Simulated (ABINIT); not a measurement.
# AlInSb2 (P-4m2) in ABINIT: single point with PBEsol

Aim: the single point of AlInSb2 with PBEsol.

Everything below comes from runs of ABINIT 10.8.3 (patched build). Logs are shortened: lines on timing, memory, paths and dates and some standing lists are left out, and cuts for length are marked. The log counts tension as positive stress, the text compression.

## (1) The cell of the first run

Symmetry: P-4m2, No. 115, tetragonal system. The conventional cell has a = 4.565 Å, b = 4.565 Å, c = 6.432 Å, α = 90.00°, β = 90.00°, γ = 90.00°. Sb (site symmetry 2mm) has 2 Al at 2.73 Å and 2 In at 2.86 Å as nearest neighbours. Around In (site symmetry -4m2) lie 4 Sb at 2.86 Å. Around Al (site symmetry -4m2) lie 4 Sb at 2.73 Å.

The cell comes from a database or a generator and needn't be the stable form of this composition.

## (2) Single point, PBEsol (cell stretched)

Contents of run.abi:

```
# Pseudopotentials
pp_dirpath "./"
pseudos "Sb.GGA_PBE-JTH_sp.xml, In.GGA_PBE-JTH_sp.xml, Al.GGA_PBE-JTH.xml"

# Structure
acell 8.6274765767 8.6274765767 12.1554170946
rprim
     1.0000000000     0.0000000000     0.0000000000
     0.0000000000     1.0000000000     0.0000000000
     0.0000000000     0.0000000000     1.0000000000
ntypat 3
znucl 51 49 13
natom 4
typat 1 1 2 3
xcart
     4.3137382884     0.0000000000     9.3187636868
     0.0000000000     4.3137382884     2.8366534078
     4.3137382884     4.3137382884     6.0777085473
     0.0000000000     0.0000000000     0.0000000000
chkprim 0
chksymtnons 0
tolsym 1.0e-6

# Plane-wave basis
ecut 16.0
pawecutdg 32.0
pawxcdev 0

# k points
kptopt 1
ngkpt 4 4 3
nshiftk 1
shiftk 0.0 0.0 0.0

# Exchange and correlation
ixc -116133

# Bands and occupations
nband 12
occopt 3
tsmear 0.05 eV

# SCF cycle
nstep 100
tolvrs 1.0e-9

# Output
iomode 3
prtwf 0
prteig 0
prtebands 0
prtden 1
prtvha 1
prtvclmb 1
prtpot 1
```

Potentials or basis: JTH PAW PBE v2.0 sp.

Run with:

```
$ abinit run.abi > log 2>&1
```

run.abo:

```text
.Version 10.8.3 of ABINIT
 Symmetries : space group P-4 m 2 (#115); Bravais tP (primitive tetrag.)
================================================================================
 Values of the parameters that define the memory need of the present run
     intxc =       0    ionmov =       0      iscf =      17    lmnmax =      13
     lnmax =       5     mgfft =      45  mpssoang =       3    mqgrid =    3096
     natom =       4  nloc_mem =       2    nspden =       1   nspinor =       1
    nsppol =       1      nsym =       8    n1xccc =       1    ntypat =       3
    occopt =       3   xclevel =       2
       mpw =        2784          nfft =       46080          nkpt =          12
 PAW method is used; the additional fine FFT grid is defined by:
   mgfftf=        64    nfftf =    129600
================================================================================
================================================================================

--------------------------------------------------------------------------------
------------- Echo of variables that govern the present computation ------------
--------------------------------------------------------------------------------
 -outvars: echo values of preprocessed input variables --------
            acell      8.6274765767E+00  8.6274765767E+00  1.2155417095E+01 Bohr
              amu      1.21753000E+02  1.14820000E+02  2.69815390E+01
          chkprim           0
      chksymtnons           0
             ecut      1.60000000E+01 Hartree
              ixc     -116133
         kptrlatt        4    0    0      0    4    0      0    0    3
          kptrlen      3.45099063E+01
            natom           4
            nband          12
            ngfft          32      32      45
          ngfftdg          45      45      64
             nkpt          12
            nstep         100
             nsym           8
           ntypat           3
           occopt           3
        pawecutdg      3.20000000E+01 Hartree
         pawxcdev           0
        prtebands           0
           prteig           0
           prtpot           1
         prtvclmb           1
           prtvha           1
            prtwf           0
          spgroup         115
           tolsym      1.00000000E-06
           tolvrs      1.00000000E-09
           tsmear      1.83746611E-03 Hartree
            typat      1  1  2  3
           useylm           1
           xangst      2.2827319945E+00  2.6459033374E-11  4.9312773735E+00
                       2.6459033374E-11  2.2827319945E+00  1.5010923376E+00
                       2.2827319945E+00  2.2827319945E+00  3.2161848556E+00
                       2.6459033374E-11  2.6459033374E-11  0.0000000000E+00
            xcart      4.3137382884E+00  5.0000326632E-11  9.3187636868E+00
                       5.0000326632E-11  4.3137382884E+00  2.8366534078E+00
                       4.3137382884E+00  4.3137382884E+00  6.0777085473E+00
                       5.0000326632E-11  5.0000326632E-11  0.0000000000E+00
             xred      5.0000000001E-01  5.7954752108E-12  7.6663463000E-01
[... 159 lines left out ...]
    4     -0.00000000000000    -0.00000000000000    -0.00000000000000
 frms,max,avg= 2.9235054E-04 7.1610966E-04   0.000E+00  0.000E+00  0.000E+00 h/b

 cartesian forces (eV/Angstrom) at end:
    1     -0.00000000000000    -0.00000000000000     0.03682383925253
    2     -0.00000000000000    -0.00000000000000    -0.03682383925253
    3     -0.00000000000000    -0.00000000000000    -0.00000000000000
    4     -0.00000000000000    -0.00000000000000    -0.00000000000000
 frms,max,avg= 1.5033269E-02 3.6823839E-02   0.000E+00  0.000E+00  0.000E+00 e/A
 length scales=  8.627476576700  8.627476576700 12.155417094600 bohr
              =  4.565463988892  4.565463988892  6.432369711119 angstroms
 Fermi (or HOMO) energy (hartree) =  -0.30428   Average Vxc (hartree)=  -0.31196
 Eigenvalues (hartree) for nkpt=  12  k points:
 kpt#   1, nband= 12, wtk=  0.02083, kpt=  0.0000  0.0000  0.0000 (reduced coord)
  -0.69068   -0.62712   -0.51119   -0.38736   -0.38736   -0.31413   -0.30874   -0.30874
  -0.30138   -0.26129   -0.25837   -0.19692
      occupation numbers for kpt#   1
   2.00000    2.00000    2.00000    2.00000    2.00000    1.99067    1.83818    1.83818
   0.34218    0.00000    0.00000    0.00000
 prteigrs : prtvol=0 or 1, do not print more k-points.

--- !EnergyTerms
iteration_state     : {dtset: 1, }
comment             : Components of total free energy in Hartree
kinetic             :  4.75903930712859E+00
hartree             :  1.31331854813415E+00
xc                  : -1.27256662941759E+01
Ewald energy        : -1.47419032301264E+01
psp_core            :  7.02294993402733E+00
local_psp           :  3.45992043849969E-02
PAW spherical_terms : -1.21884951577144E+00
internal            : -1.55565120463987E+01
'-kT*entropy'       : -8.30745035496733E-05
total_energy        : -1.55565951209022E+01
total_energy_eV     : -4.23316518507214E+02
...

--- !EnergyTermsDC
iteration_state     : {dtset: 1, }
comment             : '"Double-counting" decomposition of free energy'
band_energy         : -7.48075735263676E+00
Ewald energy        : -1.47419032301264E+01
psp_core            :  7.02294993402733E+00
xc_dc               : -7.06658595728762E+00
PAW spherical_terms :  6.70977128599089E+00
internal            : -1.55565253200326E+01
'-kT*entropy'       : -8.30745035496733E-05
total_energy_dc     : -1.55566083945361E+01
total_energy_dc_eV  : -4.23316879701193E+02
...

--- !EnergyTermsWithPAWCore
iteration_state     : {dtset: 1, }
comment             : 'Components of total free energy, including PAW core contributions'
Total energy        : -1.90790418218435E+04
Total energy DC     : -1.90790418351171E+04
Total energy (eV)   : -5.19167176217407E+05
Total energy DC (eV): -5.19167176578601E+05
...

 Cartesian components of stress tensor (hartree/bohr^3)
  sigma(1 1)=  5.91848211E-05  sigma(3 2)=  0.00000000E+00
  sigma(2 2)=  5.91848211E-05  sigma(3 1)=  0.00000000E+00
  sigma(3 3)=  7.56678547E-05  sigma(2 1)=  0.00000000E+00

-Cartesian components of stress tensor (GPa)         [Pressure= -1.9029E+00 GPa]
- sigma(1 1)=  1.74127755E+00  sigma(3 2)=  0.00000000E+00
- sigma(2 2)=  1.74127755E+00  sigma(3 1)=  0.00000000E+00
- sigma(3 3)=  2.22622514E+00  sigma(2 1)=  0.00000000E+00

== END DATASET(S) ==============================================================
================================================================================

 -outvars: echo values of variables after computation  --------
            acell      8.6274765767E+00  8.6274765767E+00  1.2155417095E+01 Bohr
           etotal     -1.5556608395E+01
            fcart     -0.0000000000E+00 -0.0000000000E+00  7.1610965943E-04
                      -0.0000000000E+00 -0.0000000000E+00 -7.1610965943E-04
                      -0.0000000000E+00 -0.0000000000E+00 -2.7105054339E-20
                      -0.0000000000E+00 -0.0000000000E+00 -2.7105054298E-20
           strten      5.9184821081E-05  5.9184821081E-05  7.5667854679E-05
                       0.0000000000E+00  0.0000000000E+00  0.0000000000E+00
           xangst      2.2827319945E+00  2.6459033374E-11  4.9312773735E+00
                       2.6459033374E-11  2.2827319945E+00  1.5010923376E+00
                       2.2827319945E+00  2.2827319945E+00  3.2161848556E+00
                       2.6459033374E-11  2.6459033374E-11  0.0000000000E+00
             xred      5.0000000001E-01  5.7954752108E-12  7.6663463000E-01
                       5.7954752108E-12  5.0000000001E-01  2.3336537000E-01
                       5.0000000001E-01  5.0000000001E-01  5.0000000000E-01
                       5.7954752108E-12  5.7954752108E-12  0.0000000000E+00
 Calculation completed.
```

It took 24 s on 1 thread of Arm Neoverse V1, shared host; peak memory 0.14 GiB.

What came out:

```yaml
Free_energy: -423.3169 eV
Largest_force: 0.037 eV/Å
Band_gap_on_the_k_mesh: 0.20 eV, direct
Valence_electrons_inside_the_program's_atomic_spheres: Sb 2.35; In 2.13; Al 0.69
```

Forces on the atoms (eV/Å):
```
Sb   0.000  0.000  0.037
Sb   0.000  0.000 -0.037
In   0.000  0.000  0.000
Al   0.000  0.000  0.000
```

Caveat: the cutoff is too short for stress, so the log's stress isn't used; the PAW data sets were made with another functional, which shifts forces and pressure a little; spin-orbit coupling is left out, which moves the levels of the heavy elements; this set keeps more shells in the core, which shifts pressures and gaps.
